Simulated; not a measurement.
# I: what a guessed cell relaxes into

The task: take a trial cell of I to zero force and stress.

Program: an electronic-structure code. Level of theory: DFT PBE, scalar-relativistic, plane waves, PAW. These are calculated values, not measurements.

2 further runs of the same task are left out: 1 that didn't finish, 1 set aside as unsound or not needed.

## (1) The structure to begin with

Symmetry: P4/mmm, No. 123, tetragonal system. The conventional cell has a = 4.467 Å, b = 4.467 Å, c = 14.000 Å, α = 90.00°, β = 90.00°, γ = 90.00°. I (site symmetry 4/mmm) has 4 I at 4.47 Å as nearest neighbours.

Coordinates:

```
I
1.0
     3.15856   -3.15856    0.00000
     3.15856    3.15856    0.00000
     0.00000    0.00000   14.00000
I
1
Direct
  0.00000 0.00000 0.50000
```

The cell is invented: ordered sheet modelled on a layer of Te (1 of 2 I left empty). Lengths come from tabulated atomic sizes and are only a guess.

It is a sheet, periodic along a and b, with vacuum along c; volumes and pressures of the box carry no meaning, and space groups named for it are those of the box.

## (2) A first look at the guess

input.yaml reads:

```yaml
crystal:
  lattice:
    - [3.15856046, -3.15856046, 0.0]
    - [3.15856046, 3.15856046, 0.0]
    - [0.0, 0.0, 14.0]
  atoms:
    - { symbol: I, position: [0.0, 0.0, 0.5] }
  periodic: [true, true, false]
basis:
  ecutwfc: 420
kpoints:
  mp_grid: { grid: [4, 4, 1] }
hamiltonian:
  xc: pbe
scf:
  occupations: { method: gaussian, width: 0.1 }
  lower_state_search: "off"
output:
  forces: true
  stress: true
  eigenvalues: true
```

Command:

```bash
$ dft run input.yaml --threads 1 --pin off --max-ram 2048MiB --backend cpu --events-out ev --progress --plain --runs-dir out
```

Log, cut to the lines that bear on the results:

```text
Warning: crystal.periodic: the lattice vector that does not repeat stood 0.000° off the slab's normal, 14.000 Å along it as the deck builds it. The run solves the slab on a vector along the normal, 23.800 Å long, with every atom where it was (on the deck's vector they left 14.00 Å outside [...]
Warning: RAYON_NUM_THREADS=1 ignored (pool sized by the plan → 1); use --threads N
[...]
Pseudopotentials: kind: paw
Pseudopotential: I, paw, valence charge 17, recommended cutoff 420 eV (normal), I.paw
Functional definition: PBE
[...]
Crystal: 1 atoms, lattice volume = 474.882 Å³
Basis set: ecut = 420 eV, 9351 PW (Γ), exchange–correlation on 60×60×320 points (8 copies of the dense FFT grid, shifted against one another)
Bands: 13, of which v1, the nominal top of the filled ones, is band 9 counted from 1 (8 counted from 0)
Symmetry: 16 space group operations
Space group: P4/mmm (ITA 123), of the structure as read, at distance tolerance 7.8e-5 Å
k-points: 6 of 16
[...]
SCF iter   1: F=—  HF=-7511.899606 eV  |F-HF|=—  |Δ(HF+E_count)|=         —  Δρ=1.52e-3  dr2=1.42e-2  ethr=1.77e-3  ⟨swp⟩=8.2  Hψ=567  notcnv=0
[...]
SCF iter   7: F=-7511.896765 eV  HF=-7511.896765 eV  |F-HF|=1.17e-8  |Δ(HF+E_count)|=   1.82e-7  Δρ=1.46e-6  dr2=1.24e-8  ethr=5.88e-10  ⟨swp⟩=12.0  Hψ=487  notcnv=0
[...]
SCF converged after 7 iterations
Free energy (F): -7511.896765 eV
[...]
E sigma→0 (E₀):  -7511.887891 eV
Entropy (-TS):   -0.017749 eV (-17.749 meV/atom)
Fermi energy:    -7.032029 eV
[...]
--- Forces (eV/Å), atoms counted from 1 ---
  atom   1  I      0.00000000     0.00000000     0.00000000
[...]
--- 2D stress c σ (N/m, compression-positive) ---
       -1.159588      -0.000000      -0.000000
       -0.000000      -1.159588      -0.000000
        0.000000       0.000000       0.000000
  P = ½ c Tr σ = -1.1596 N/m
--- Band table (eV; the first three rows and the last of 6) ---
  k-point 0: bands = ["-50.7892", "-50.7877", "-50.6239", "-50.6239", "-50.5689", "-17.8327", "-7.3959", "-6.9745", "-6.9745", "-1.3594 (-1.3594°)", "-0.2190 (-0.2331°)", "0.1375", "0.7715"]
[...]
  ° read free of the cell's end (the report's vacuum.weakly_bound_levels)
```

Wall time 2.6 s (1 thread of Arm Neoverse V2, shared host); peak memory 0.44 GiB.

From the probe: largest force 0.00 eV/Å, gap on this mesh none (metal). A guess like this is first relaxed loosely on the coarse mesh.

## (3) Rough relaxation on the coarse mesh

input.yaml, as its differences from that of step 2:

```diff
@@ -21 +21,6 @@
   eigenvalues: true
+relax:
+  adjacent_minimum: "off"
+  f_tol: 0.04
+  max_steps: 70
+  cell: { stress_2d_tol: 0.16 }
```

Command:

```bash
$ dft run input.yaml --threads 1 --pin off --max-ram 2048MiB --backend cpu --events-out ev --progress --plain --runs-dir out
```

Log, cut to the lines that bear on the results:

```text
Warning: crystal.periodic: the lattice vector that does not repeat stood 0.000° off the slab's normal, 14.000 Å along it as the deck builds it. The run solves the slab on a vector along the normal, 23.800 Å long, with every atom where it was (on the deck's vector they left 14.00 Å outside [...]
Warning: RAYON_NUM_THREADS=1 ignored (pool sized by the plan → 1); use --threads N
[...]
[... 3 set-up lines as earlier in the session ...]
[...]
Crystal: 1 atoms, lattice volume = 474.882 Å³
Basis set: ecut = 420 eV, 9351 PW (Γ), exchange–correlation on 60×60×320 points (8 copies of the dense FFT grid, shifted against one another)
Bands: 13, of which v1, the nominal top of the filled ones, is band 9 counted from 1 (8 counted from 0)
[... 2 set-up lines as earlier in the session ...]
k-points: 6 of 16
[...]
SCF converged after 5 iterations
Free energy (F): -7513.144291 eV
[...]
E sigma→0 (E₀):  -7513.144291 eV
Fermi energy:    -5.181146 eV
[...]
--- Forces (eV/Å), atoms counted from 1 ---
  atom   1  I     -0.00000000     0.00000000     0.00000000
[...]
--- 2D stress c σ (N/m, compression-positive) ---
        0.018014      -0.000000       0.000000
       -0.000000       0.018014       0.000000
        0.000000       0.000000       0.000000
  P = ½ c Tr σ = 0.0180 N/m
--- Band table (eV; the first three rows and the last of 6) ---
  k-point 0: bands = ["-50.8010", "-50.7758", "-50.5650", "-50.5650", "-50.5058", "-19.3611", "-8.6659", "-4.4488", "-4.4488", "-1.1992 (-1.1994°)", "-0.2050 (-0.2233°)", "0.5155", "0.8742"]
[...]
  ° read free of the cell's end (the report's vacuum.weakly_bound_levels)
--- Relaxed structure (9 steps of the walk, 9 accepted, 1 SCFs on fresh bases) ---
  F+E_penalty+E_count = -7513.14429075 eV   max|allowed force component| = 0.000e0 eV/Å   (the final SCF, on the basis selected at the relaxed cell)
  cell:  # Å, volume = 239.4425 Å³
    - [2.2428340541294216, -2.2428340541294216, 0.0]
    - [2.2428340541294216, 2.2428340541294216, 0.0]
    - [0.0, 0.0, 23.8]
  atoms:
    - { symbol: I, position: [0.0, 0.0, 0.2941176470588235] }
```

It took 25 s on 1 thread of Arm Neoverse V2, shared host; peak memory 0.46 GiB.

Relaxation path:

```tsv
step	energy from step 1 (eV/cell)	largest force component (eV/Å)	area (Å²)
1	0.0000	0.0000	19.953
2	-0.0449	0.0000	19.366
3	-0.2220	0.0000	17.496
4	-0.4442	0.0000	15.722
5	-0.7035	0.0000	14.043
6	-0.9742	0.0000	12.458
7	-1.1935	0.0000	10.968
8	-1.2248	0.0000	9.573
9	-1.2485	0.0000	10.061
10	-1.2475	0.0000	10.061
```

Step 1 is the start. The plane-wave basis is chosen anew at step 10, where the geometry repeats and the energy can jump. The program itself set the box along c to 23.8 Å, to cut off the images.

```tsv
	before	after
a (Å)	4.467	3.172
b (Å)	4.467	3.172
γ (°)	90.0	90.0
area (Å²/atom)	19.95	10.06
thickness between outermost nuclei (Å)	0.00	0.00
shortest distance (Å)	4.467	3.172
layer group	p4/mmm (No. 61)	p4/mmm (No. 61)
```

## (4) Coarse relaxation, continued

The end of the coarse run is the new start.

input.yaml reads:

```yaml
crystal:
  lattice:
    - [2.2428340541, -2.2428340541, 0.0]
    - [2.2428340541, 2.2428340541, 0.0]
    - [0.0, 0.0, 23.8]
  atoms:
    - { symbol: I, position: [0.0, 0.0, 0.2941176471] }
  periodic: [true, true, false]
basis:
  ecutwfc: 420
kpoints:
  mp_grid: { grid: [6, 6, 1] }
hamiltonian:
  xc: pbe
scf:
  occupations: { method: gaussian, width: 0.1 }
  lower_state_search: "off"
output:
  forces: true
  stress: true
  eigenvalues: true
relax:
  adjacent_minimum: "off"
  f_tol: 0.04
  max_steps: 70
  cell: { stress_2d_tol: 0.16 }
```

Command:

```bash
$ dft run input.yaml --threads 1 --pin off --max-ram 2048MiB --backend cpu --events-out ev --progress --plain --runs-dir out
```

Log, cut to the lines that bear on the results:

```text
Warning: RAYON_NUM_THREADS=1 ignored (pool sized by the plan → 1); use --threads N
[...]
[... 3 set-up lines as earlier in the session ...]
[...]
Crystal: 1 atoms, lattice volume = 239.442 Å³
Basis set: ecut = 420 eV, 4711 PW (Γ), exchange–correlation on 48×48×320 points (8 copies of the dense FFT grid, shifted against one another)
Bands: 13, of which v1, the nominal top of the filled ones, is band 9 counted from 1 (8 counted from 0)
[... 1 set-up line as earlier in the session ...]
Space group: P4/mmm (ITA 123), of the structure as read, at distance tolerance 6.2e-5 Å
k-points: 10 of 36
[...]
SCF iter   1: F=—  HF=-7512.711447 eV  |F-HF|=—  |Δ(HF+E_count)|=         —  Δρ=3.88e-4  dr2=3.63e-4  ethr=1.77e-3  ⟨swp⟩=11.3  Hψ=1168  notcnv=0
[...]
--- Forces (eV/Å), atoms counted from 1 ---
  atom   1  I     -0.00000000     0.00000000     0.00000000
[...]
--- 2D stress c σ (N/m, compression-positive) ---
        0.059654       0.000000       0.000000
       -0.000000       0.059654       0.000000
        0.000000       0.000000       0.000000
  P = ½ c Tr σ = 0.0597 N/m
--- Band table (eV; the first three rows and the last of 10) ---
  k-point 0: bands = ["-50.8198", "-50.7986", "-50.5939", "-50.5939", "-50.5342", "-19.1728", "-8.5339", "-4.7619", "-4.7619", "-1.1707 (-1.1709°)", "-0.2046 (-0.2228°)", "0.5168", "0.8715"]
[...]
  ° read free of the cell's end (the report's vacuum.weakly_bound_levels)
--- Relaxed structure (3 steps of the walk, 3 accepted, 1 SCFs on fresh bases) ---
  F+E_penalty+E_count = -7512.72766780 eV   max|allowed force component| = 0.000e0 eV/Å   (the final SCF, on the basis selected at the relaxed cell)
  cell:  # Å, volume = 250.0747 Å³
    - [2.2920886007649144, -2.2920886007649144, 0.0]
    - [2.2920886007649144, 2.2920886007649144, 0.0]
    - [0.0, 0.0, 23.8]
  atoms:
    - { symbol: I, position: [0.0, 0.0, 0.29411764710000005] }
```

It took 11 s on 1 thread of Arm Neoverse V2, shared host; peak memory 0.39 GiB.

Step by step:

```tsv
step	energy from step 1 (eV/cell)	largest force component (eV/Å)	area (Å²)
1	0.0000	0.0000	10.061
2	-0.0121	0.0000	10.308
3	-0.0153	0.0000	10.507
4	-0.0155	0.0000	10.507
```

Step 1 is the start. The plane-wave basis is chosen anew at step 4, where the geometry repeats and the energy can jump.

```tsv
	before	after
a (Å)	3.172	3.242
b (Å)	3.172	3.242
γ (°)	90.0	90.0
area (Å²/atom)	10.06	10.51
thickness between outermost nuclei (Å)	0.00	0.00
shortest distance (Å)	3.172	3.242
layer group	p4/mmm (No. 61)	p4/mmm (No. 61)
```

## (5) Relaxation on the finer mesh

The end of the coarse run is the new start.

input.yaml reads:

```yaml
crystal:
  lattice:
    - [2.2920886008, -2.2920886008, 0.0]
    - [2.2920886008, 2.2920886008, 0.0]
    - [0.0, 0.0, 23.8]
  atoms:
    - { symbol: I, position: [0.0, 0.0, 0.2941176471] }
  periodic: [true, true, false]
basis:
  ecutwfc: 420
kpoints:
  mp_grid: { grid: [18, 18, 1] }
hamiltonian:
  xc: pbe
scf:
  occupations: { method: gaussian, width: 0.1 }
output:
  forces: true
  stress: true
  eigenvalues: true
  write_density: true
  write_potential: true
  elf: true
  volumetric_format: npy
relax:
  adjacent_minimum: "off"
  f_tol: 0.01
  max_steps: 80
  cell: { stress_2d_tol: 0.02 }
```

Command:

```bash
$ dft run input.yaml --threads 1 --pin off --max-ram 2048MiB --backend cpu --events-out ev --progress --plain --runs-dir out
```

Log, cut to the lines that bear on the results:

```text
Warning: RAYON_NUM_THREADS=1 ignored (pool sized by the plan → 1); use --threads N
[...]
[... 3 set-up lines as earlier in the session ...]
[...]
Crystal: 1 atoms, lattice volume = 250.075 Å³
Basis set: ecut = 420 eV, 4943 PW (Γ), exchange–correlation on 48×48×320 points (8 copies of the dense FFT grid, shifted against one another)
Bands: 13, of which v1, the nominal top of the filled ones, is band 9 counted from 1 (8 counted from 0)
[... 1 set-up line as earlier in the session ...]
Space group: P4/mmm (ITA 123), of the structure as read, at distance tolerance 6.3e-5 Å
k-points: 55 of 324
[...]
SCF iter   1: F=—  HF=-7512.796804 eV  |F-HF|=—  |Δ(HF+E_count)|=         —  Δρ=2.84e-4  dr2=2.81e-4  ethr=1.77e-3  ⟨swp⟩=12.3  Hψ=6612  notcnv=0
[...]
--- Forces (eV/Å), atoms counted from 1 ---
  atom   1  I     -0.00000000    -0.00000000     0.00000000
[...]
--- 2D stress c σ (N/m, compression-positive) ---
        0.000222       0.000000       0.000000
       -0.000000       0.000222       0.000000
        0.000000       0.000000       0.000000
  P = ½ c Tr σ = 0.0002 N/m
--- Band table (eV; the first three rows and the last of 55) ---
  k-point 0: bands = ["-50.8127", "-50.7925", "-50.5862", "-50.5862", "-50.5262", "-19.1780", "-8.5369", "-4.7440", "-4.7440", "-1.1716 (-1.1718°)", "-0.2044 (-0.2227°)", "0.5166", "0.8713"]
[...]
  ° read free of the cell's end (the report's vacuum.weakly_bound_levels)
--- Relaxed structure (3 steps of the walk, 3 accepted, 1 SCFs on fresh bases) ---
  F+E_penalty+E_count = -7512.79814443 eV   max|allowed force component| = 0.000e0 eV/Å   (the final SCF, on the basis selected at the relaxed cell)
  cell:  # Å, volume = 249.5394 Å³
    - [2.2896342671762553, -2.2896342671762553, 0.0]
    - [2.2896342671762553, 2.2896342671762553, 0.0]
    - [0.0, 0.0, 23.8]
  atoms:
    - { symbol: I, position: [0.0, 0.0, 0.2941176471] }
```

Wall time 51 s (1 thread of Arm Neoverse V2, shared host); peak memory 0.52 GiB.

Step by step:

```tsv
step	energy from step 1 (eV/cell)	largest force component (eV/Å)	area (Å²)
1	0.0000	0.0000	10.507
2	0.0000	0.0000	10.497
3	0.0000	0.0000	10.485
4	0.0000	0.0000	10.485
```

Step 1 is the start. The plane-wave basis is chosen anew at step 4, where the geometry repeats and the energy can jump.

```tsv
	before	after
a (Å)	3.242	3.238
b (Å)	3.242	3.238
γ (°)	90.0	90.0
area (Å²/atom)	10.51	10.48
thickness between outermost nuclei (Å)	0.00	0.00
shortest distance (Å)	3.242	3.238
layer group	p4/mmm (No. 61)	p4/mmm (No. 61)
```

Density in a lattice plane of the grid's cell (edges 3.24 and 23.80 Å, at 0.000 of the third edge), which holds I.

Values in e/Å³, 12 rows by 6 columns:
```
0.00 0.00 0.00 0.00 0.00 0.00
0.00 0.00 0.00 0.00 0.00 0.00
0.00 0.00 0.00 0.00 0.00 0.00
0.00 0.00 0.00 0.00 0.00 0.00
0.00 0.00 0.00 0.00 0.00 0.00
0.00 0.00 0.00 0.00 0.00 0.00
0.00 0.00 0.00 0.00 0.00 0.00
0.89 0.57 0.19 0.09 0.19 0.57
0.65 0.42 0.15 0.07 0.15 0.42
0.00 0.00 0.00 0.00 0.00 0.00
0.00 0.00 0.00 0.00 0.00 0.00
0.00 0.00 0.00 0.00 0.00 0.00
```
Columns run along the first of these edges and rows up along the second, over one cell in 6 and 12 even steps from the bottom left corner. Atoms in the plane (fractional): I at (0.00, 0.29).

ELF in the same plane.

Values, 12 rows by 6 columns:
```
0.00 0.00 0.00 0.00 0.00 0.00
0.00 0.00 0.00 0.00 0.00 0.00
0.00 0.00 0.00 0.00 0.00 0.00
0.00 0.00 0.00 0.00 0.00 0.00
0.00 0.00 0.00 0.00 0.00 0.00
0.00 0.00 0.00 0.00 0.00 0.00
0.10 0.05 0.01 0.00 0.01 0.05
0.72 0.75 0.64 0.18 0.64 0.75
0.77 0.79 0.61 0.15 0.61 0.79
0.06 0.03 0.00 0.00 0.00 0.03
0.00 0.00 0.00 0.00 0.00 0.00
0.00 0.00 0.00 0.00 0.00 0.00
```
Columns run along the first of these edges and rows up along the second, over one cell in 6 and 12 even steps from the bottom left corner. Atoms in the plane (fractional): I at (0.00, 0.29).

Both are smooth fields of the valence electrons: close to the nuclei they are not physical.

Maxima of ELF outside the ion cores: 0.87 beside I, off the lines to its neighbours, 1.4 Å from I.

## (6) What came out

| quantity | value |
| --- | --- |
| symmetry at the end (tolerance 0.05 Å) | layer group p4/mmm (No. 61) |
| relaxed cell | a = 3.238 Å, b = 3.238 Å, γ = 90.0° |
| area | 10.48 Å²/atom |
| thickness between outermost nuclei | 0.00 Å |
| energy over the standard state | +0.11 eV/atom |
| gap on the mesh | none (metal) |

What this shows: The layer group p4/mmm (No. 61) is kept, and the area per atom shrinks by 47.5 % from the first guess. It lies above the element's standard state, so it is metastable at best. No finished test with a distortion of lower symmetry is shown, so the end may be a saddle point. Spin-orbit coupling is left out for I. Spin polarisation is off in the runs that give these values; a magnetic solution could lie lower. 
